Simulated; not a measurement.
# VClO: properties at the relaxed cell

The task, for VClO: repeat the electronic structure at other levels of theory.

Program: an electronic-structure code. Level of theory: DFT PBE+D3(BJ), scalar-relativistic, plane waves, PAW. These are calculated values, not measurements.

### 1 The starting structure

It takes space group Pmmn (No. 59, orthorhombic). The conventional cell has a = 3.324 Å, b = 3.742 Å, c = 7.791 Å, α = 90.00°, β = 90.00°, γ = 90.00°. V (site symmetry mm2) is surrounded by 4 O at 1.94 to 2.11 Å and 2 Cl at 2.35 Å. Around Cl (site symmetry mm2) lie 2 V at 2.35 Å. Around O (site symmetry mm2) lie 4 V at 1.94 to 2.11 Å.

Structure file:

```cif
data_structure
_symmetry_space_group_name_H-M 'P 1'
_symmetry_Int_Tables_number 1
_cell_length_a 3.3244
_cell_length_b 3.7424
_cell_length_c 7.7913
_cell_angle_alpha 90.000
_cell_angle_beta 90.000
_cell_angle_gamma 90.000
_cell_volume 96.93
loop_
_atom_site_label
_atom_site_type_symbol
_atom_site_fract_x
_atom_site_fract_y
_atom_site_fract_z
_atom_site_occupancy
V1 V 0.00000 0.50000 0.11697 1
V2 V 0.50000 0.00000 0.88303 1
Cl1 Cl 0.50000 0.50000 0.33050 1
Cl2 Cl 0.00000 0.00000 0.66950 1
O1 O 0.50000 0.50000 0.95006 1
O2 O 0.00000 0.00000 0.04994 1
```

It is the result of an earlier relaxation at this level (volume 16.16 Å³/atom; gap on the mesh: none (metal), site moments up to 1.5 μB).

### 2 The same geometry with r2SCAN

The input, input.yaml:

```yaml
crystal:
  lattice:
    - [3.3244457091, 0.0, 0.0]
    - [0.0, 3.742380124, 0.0]
    - [0.0, 0.0, 7.7913299471]
  atoms:
    - { symbol: V, position: [0.0, 0.5, 0.11697423], spin: 2.0 }
    - { symbol: V, position: [0.5, 0.0, 0.88302577], spin: 2.0 }
    - { symbol: Cl, position: [0.5, 0.5, 0.3305035748] }
    - { symbol: Cl, position: [0.0, 0.0, 0.6694964252] }
    - { symbol: O, position: [0.5, 0.5, 0.9500568453] }
    - { symbol: O, position: [0.0, 0.0, 0.0499431547] }
basis:
  ecutwfc: 500
kpoints:
  mp_grid: { grid: [12, 10, 6] }
  band_path:
    path:
      - [[0.0, 0.0, 0.0], [0.5, 0.0, 0.0], [0.5, 0.5, 0.0], [0.0, 0.5, 0.0], [0.0, 0.0, 0.0], [0.0, 0.0, 0.5], [0.5, 0.0, 0.5], [0.5, 0.5, 0.5], [0.0, 0.5, 0.5], [0.0, 0.0, 0.5]]
      - [[0.5, 0.0, 0.0], [0.5, 0.0, 0.5]]
      - [[0.0, 0.5, 0.0], [0.0, 0.5, 0.5]]
      - [[0.5, 0.5, 0.0], [0.5, 0.5, 0.5]]
    npoints: 14
hamiltonian:
  xc: r2scan
scf:
  occupations: { method: gaussian, width: 0.1 }
  n_extra_bands: 15
output:
  forces: true
  stress: true
  eigenvalues: true
  populations: true
  dos: { projected: true, de: 0.02, nscf_kmesh: { grid: [18, 15, 9] } }
  bader: true
  write_density: true
  write_potential: true
  elf: true
  volumetric_format: npy
magnetization:
  spin_polarized: true
```

Started as:

```
> dft run input.yaml --threads 2 --pin off --max-ram 5120MiB --backend cpu --events-out ev --progress --plain --runs-dir out
```

Output:

```text
Warning: RAYON_NUM_THREADS=2 ignored (pool sized by the plan → 2); use --threads N
scf.n_extra_bands = 15 over 26 filled bands (N_el = 52.0): the run solves 41 bands
Engine: dft, aarch64-unknown-linux-gnu
Pseudopotentials: kind: paw
Pseudopotential: V, paw, valence charge 13, recommended cutoff 500 eV (meta_gga), V.paw
Pseudopotential: Cl, paw, valence charge 7, recommended cutoff 500 eV (meta_gga), Cl.paw
Pseudopotential: O, paw, valence charge 6, recommended cutoff 500 eV (meta_gga), O.paw
Functional definition: r2SCAN
  parameter k0 = 0.174
  parameter k1 = 0.065
  parameter a1 = 4.9479
  exchange = r2scan_x(k0 = k0, k1 = k1, a1 = a1)
  correlation = r2scan_c
Crystal: 6 atoms, lattice volume = 96.935 Å³
Basis set: ecut = 500 eV, 2433 PW (Γ), exchange–correlation on 100×120×240 points (64 copies of the dense FFT grid, shifted against one another)
Bands: 41, of which v1, the nominal top of the filled ones, is band 26 counted from 1 (25 counted from 0)
Symmetry: 8 space group operations
Space group: Pmmn (ITA 59), of the structure as read, at distance tolerance 4.6e-5 Å
Magnetic group: BNS 59.405 (UNI 503), of the structure as read, at distance tolerance 4.6e-5 Å
k-points: 168 of 720
Non-local potential: V, projectors of the file, l = 0: 3, l = 1: 2, l = 2: 3, l = 3: 1
Non-local potential: Cl, projectors of the file, l = 0: 2, l = 1: 2, l = 2: 2
Non-local potential: O, projectors of the file, l = 0: 2, l = 1: 2, l = 2: 1
PAW form: soft (Blöchl's): semilocal exchange-correlation on the pseudo side does not see the compensation charge
PAW frozen core: V, regenerated for the run's functional (the file was generated under x = pbe(κ = 0.804, μ = 0.2195149727645171), c = pbe(β = 0.06672455060314922))
PAW frozen core: Cl, regenerated for the run's functional (the file was generated under x = pbe(κ = 0.804, μ = 0.2195149727645171), c = pbe(β = 0.06672455060314922))
PAW frozen core: O, regenerated for the run's functional (the file was generated under x = pbe(κ = 0.804, μ = 0.2195149727645171), c = pbe(β = 0.06672455060314922))
PAW one-centre angular grid: V, 590 points (default); XC on 160 Gauss nodes
PAW one-centre angular grid: Cl, 302 points (default); XC on 160 Gauss nodes
PAW one-centre angular grid: O, 302 points (default); XC on 160 Gauss nodes
Initial density: superposition of atomic densities (chi_scale 0.1, normalization cell, long waves kept (reshape's long-wave potential 0.49 eV rms))
Starting moments: Σ|m| = 4 μB on 2 of 6 sites
Initial wavefunctions: pseudopotential atomic-orbital guess
Functional: x = r2scan, c = r2scan; τ floored in thin density (d = 2e-4 eV/Å³)
SCF iter   1: F=—  HF=-9147.827259 eV  |F-HF|=—  |Δ(HF+E_count)|=         —  Δρ=7.39e-2 (↑7.39e-2 ↓3.77e-2)  dr2=3.26e1  dr2_τ=2.46e-1  dr2_m=6.24e-1  M=4.000 μB ∫|m|=4.923 μB  β_m=1.00  ethr=3.10e-3  ⟨swp⟩=6.0  Hψ=58676  notcnv=0  defer=261
Mixer restart at iter 1: flushing history
preconditioner: auto → Kerker (q_TF=auto, 2.459 Å⁻¹)  [metal: Δε(μ)=0.054 eV  Ē_g=12.980 eV  σ=0.100 eV  W_gap=0.30  n_scr=22 (ndim 8)  ℏωp=22.5 eV  f_vac=0.051  D(μ)=1.50/eV (n_scr^D=4)]
spin=Collinear: Kerker preconditioning applied to the charge; magnetization (m = ρ↑ − ρ↓) channel mixes plain (no charge-response kernel on spin).
SCF iter   2: F=—  HF=-9147.869554 eV  |F-HF|=—  |Δ(HF+E_count)|=   4.23e-2  Δρ=3.16e-2 (↑3.16e-2 ↓3.13e-2)  dr2=1.55e1  dr2_τ=2.56e-2  dr2_m=2.24e-2  M=4.000 μB ∫|m|=4.915 μB  β_m=1.00  ethr=3.10e-3  ⟨swp⟩=2.2  Hψ=27116  notcnv=0  defer=2910  κ⁻¹=1.0e0(r=1)
SCF iter   3: F=—  HF=-9146.696226 eV  |F-HF|=—  |Δ(HF+E_count)|=    1.17e0  Δρ=1.84e-2 (↑1.84e-2 ↓1.56e-2)  dr2=3.02e0  dr2_τ=1.10e-2  dr2_m=5.34e-2  M=4.000 μB ∫|m|=4.501 μB  β_m=1.00  ethr=3.10e-3  ⟨swp⟩=3.0  Hψ=26817  notcnv=0  defer=2795  κ⁻¹=4.9e-2(r=2)
SCF iter   4: F=—  HF=-9146.347529 eV  |F-HF|=—  |Δ(HF+E_count)|=   3.49e-1  Δρ=1.34e-2 (↑1.34e-2 ↓1.33e-2)  dr2=1.40e0  dr2_τ=8.00e-3  dr2_m=4.81e-3  M=4.000 μB ∫|m|=4.264 μB  β_m=1.00  ethr=3.10e-3  ⟨swp⟩=2.0  Hψ=18621  notcnv=0  defer=2781  κ⁻¹=1.2e-2(r=3)
SCF iter   5: F=—  HF=-9146.278142 eV  |F-HF|=—  |Δ(HF+E_count)|=   6.94e-2  Δρ=9.28e-3 (↑8.90e-3 ↓9.28e-3)  dr2=5.62e-1  dr2_τ=2.49e-3  dr2_m=3.46e-3  M=4.000 μB ∫|m|=4.169 μB  β_m=1.00  ethr=2.69e-3  ⟨swp⟩=2.7  Hψ=19334  notcnv=0  defer=2781  κ⁻¹=3.3e-3(r=4)
SCF iter   6: F=—  HF=-9146.364110 eV  |F-HF|=—  |Δ(HF+E_count)|=   8.60e-2  Δρ=6.26e-3 (↑5.90e-3 ↓6.26e-3)  dr2=1.78e-1  dr2_τ=1.46e-3  dr2_m=1.54e-3  M=4.000 μB ∫|m|=4.116 μB  β_m=1.00  ethr=1.08e-3  ⟨swp⟩=2.7  Hψ=24096  notcnv=0  defer=2813  κ⁻¹=1.5e-3(r=5)
SCF iter   7: F=—  HF=-9146.344904 eV  |F-HF|=—  |Δ(HF+E_count)|=         —  Δρ=3.78e-3 (↑3.57e-3 ↓3.78e-3)  dr2=4.35e-2  dr2_τ=6.61e-4  dr2_m=8.23e-4  M=4.000 μB ∫|m|=4.099 μB  β_m=1.00  ethr=3.42e-4  ⟨swp⟩=2.1  Hψ=20251  notcnv=0  defer=2811
Mixer restart at iter 7: flushing history
SCF iter   8: F=—  HF=-9146.355817 eV  |F-HF|=—  |Δ(HF+E_count)|=   1.09e-2  Δρ=2.81e-3 (↑2.73e-3 ↓2.81e-3)  dr2=3.23e-2  dr2_τ=3.37e-4  dr2_m=5.69e-5  M=4.000 μB ∫|m|=4.099 μB  β_m=1.00  ethr=8.37e-5  ⟨swp⟩=2.0  Hψ=17155  notcnv=0  defer=2811  κ⁻¹=1.0e0(r=1)
[... 12 lines left out ...]
SCF 1 converged in 20 iterations: F = -9146.370712 eV  dr2 = 3.15e-8
Symmetry: 4 space group operations
k-points: 168 of 720 (time reversal used)
Initial density: read from a saved state, or passed on in memory by an earlier SCF of this step, an earlier step, the calling program or the single point that the run made first
Starting moments: Σ|m| = 4 μB on 2 of 6 sites; this step starts from the density that it was given
Initial wavefunctions: those read from a saved state, or passed on in memory by an earlier step or the calling program
[... 2 lines left out ...]
preconditioner: auto → Resta (q_TF=auto, 2.459 Å⁻¹)  ε∞=4.0  [insulator: Δε(μ)=0.154 eV  Ē_g=13.121 eV  σ=0.100 eV  W_gap=0.70  n_scr=22 (ndim 8)  ℏωp=22.6 eV  f_vac=0.103  D(μ)=0.39/eV (n_scr^D=2)  ε∞_Penn≈4.0]
spin=Collinear: Resta preconditioning applied to the charge; magnetization (m = ρ↑ − ρ↓) channel mixes plain (no charge-response kernel on spin).
[... 1 line left out ...]
SCF iter   3: F=—  HF=-9146.371792 eV  |F-HF|=—  |Δ(HF+E_count)|=   9.50e-4  Δρ=1.12e-4 (↑1.12e-4 ↓8.35e-5)  dr2=3.45e-5  dr2_τ=6.35e-7  dr2_m=3.72e-6  M=4.000 μB ∫|m|=4.106 μB  ethr=1.92e-6  ⟨swp⟩=1.0  Hψ=37219  notcnv=0
SCF iter   4: F=—  HF=-9146.371804 eV  |F-HF|=—  |Δ(HF+E_count)|=   1.22e-5  Δρ=1.83e-5 (↑1.53e-5 ↓1.83e-5)  dr2=3.75e-7  dr2_τ=1.70e-8  dr2_m=1.18e-7  M=4.000 μB ∫|m|=4.107 μB  ethr=8.12e-8  ⟨swp⟩=1.0  Hψ=37704  notcnv=0
this SCF's setup event announced max_iter 4: a cap that the engine derives, which gives way to 180 iterations because this look along open shells stands lower than the state that it set out from. From here on the SCF can send more iterations than it announced.
SCF iter   5: F=-9146.371804 eV  HF=-9146.371804 eV  |F-HF|=3.18e-9  |Δ(HF+E_count)|=   2.53e-7  Δρ=2.28e-6 (↑2.28e-6 ↓1.81e-6)  dr2=8.19e-9  dr2_τ=3.20e-10  dr2_m=1.22e-9  M=4.000 μB ∫|m|=4.107 μB  ethr=1.92e-10  ⟨swp⟩=1.0  Hψ=36728  notcnv=0
SCF iter   6: F=-9146.371804 eV  HF=-9146.371804 eV  |F-HF|=3.11e-9  |Δ(HF+E_count)|=  9.82e-11  Δρ=2.28e-6 (↑2.28e-6 ↓1.81e-6)  dr2=8.13e-9  dr2_τ=3.18e-10  dr2_m=1.23e-9  M=4.000 μB ∫|m|=4.107 μB  ethr=1.58e-11  ⟨swp⟩=1.0  Hψ=43275  notcnv=0
SCF 2 converged in 6 iterations: F = -9146.371804 eV  dr2 = 8.13e-9
iter 1 solved again at ethr=1.56e-11 eV; its pass at ethr=3.10e-3 eV (dr2=8.13e-9 eV) is discarded
SCF iter   1: F=-9146.371804 eV  HF=-9146.371804 eV  |F-HF|=3.11e-9  |Δ(HF+E_count)|=         —  Δρ=2.28e-6 (↑2.28e-6 ↓1.81e-6)  dr2=8.13e-9  dr2_τ=3.18e-10  dr2_m=1.23e-9  M=4.000 μB ∫|m|=4.107 μB  β_m=1.20  ethr=1.56e-11  ⟨swp⟩=2.9  Hψ=48042  notcnv=0
preconditioner: auto → Resta (q_TF=auto, 2.459 Å⁻¹)  ε∞=4.0  [insulator: Δε(μ)=0.239 eV  Ē_g=13.124 eV  σ=0.100 eV  W_gap=0.91  n_scr=22 (ndim 8)  ℏωp=22.6 eV  f_vac=0.103  D(μ)=0.17/eV (n_scr^D=0)  ε∞_Penn≈4.0]
spin=Collinear: Resta preconditioning applied to the charge; magnetization (m = ρ↑ − ρ↓) channel mixes plain (no charge-response kernel on spin).
SCF iter   2: F=-9146.371804 eV  HF=-9146.371804 eV  |F-HF|=1.04e-9  |Δ(HF+E_count)|=   1.21e-9  Δρ=1.53e-6 (↑1.53e-6 ↓1.10e-6)  dr2=3.85e-9  dr2_τ=4.72e-11  dr2_m=2.46e-10  M=4.000 μB ∫|m|=4.107 μB  ethr=1.56e-11  ⟨swp⟩=9.3  Hψ=66104  notcnv=0
SCF 3 converged in 2 iterations: F = -9146.371804 eV  dr2 = 3.85e-9
Symmetry: 2 space group operations
k-points: 228 of 720 (time reversal used)
iter 1 solved again at ethr=7.41e-12 eV; its pass at ethr=1.92e-6 eV (dr2=3.85e-9 eV) is discarded
SCF iter   1: F=-9146.371804 eV  HF=-9146.371804 eV  |F-HF|=1.04e-9  |Δ(HF+E_count)|=         —  Δρ=1.53e-6 (↑1.53e-6 ↓1.10e-6)  dr2=3.85e-9  dr2_τ=4.72e-11  dr2_m=2.46e-10  M=4.000 μB ∫|m|=4.107 μB  ethr=7.41e-12  ⟨swp⟩=1.0  Hψ=80116  notcnv=0
spin=Collinear: Resta preconditioning applied to the charge; magnetization (m = ρ↑ − ρ↓) channel mixes plain (no charge-response kernel on spin).
SCF iter   2: F=-9146.371804 eV  HF=-9146.371804 eV  |F-HF|=2.80e-9  |Δ(HF+E_count)|=   2.35e-9  Δρ=1.65e-6 (↑1.65e-6 ↓7.44e-7)  dr2=4.67e-9  dr2_τ=8.48e-11  dr2_m=5.11e-10  M=4.000 μB ∫|m|=4.108 μB  ethr=7.41e-12  ⟨swp⟩=1.0  Hψ=60012  notcnv=0
SCF 4 converged in 2 iterations: F = -9146.371804 eV  dr2 = 4.67e-9
NSCF: frozen V_eff on 172 k-points
NSCF: frozen V_eff on 400 k-points
```

Wall time 18 min (2 threads of Arm Neoverse V1, shared host).

Time ran out before the run ended; nothing from it is used below.

(Part 1 of 4 ends here.)
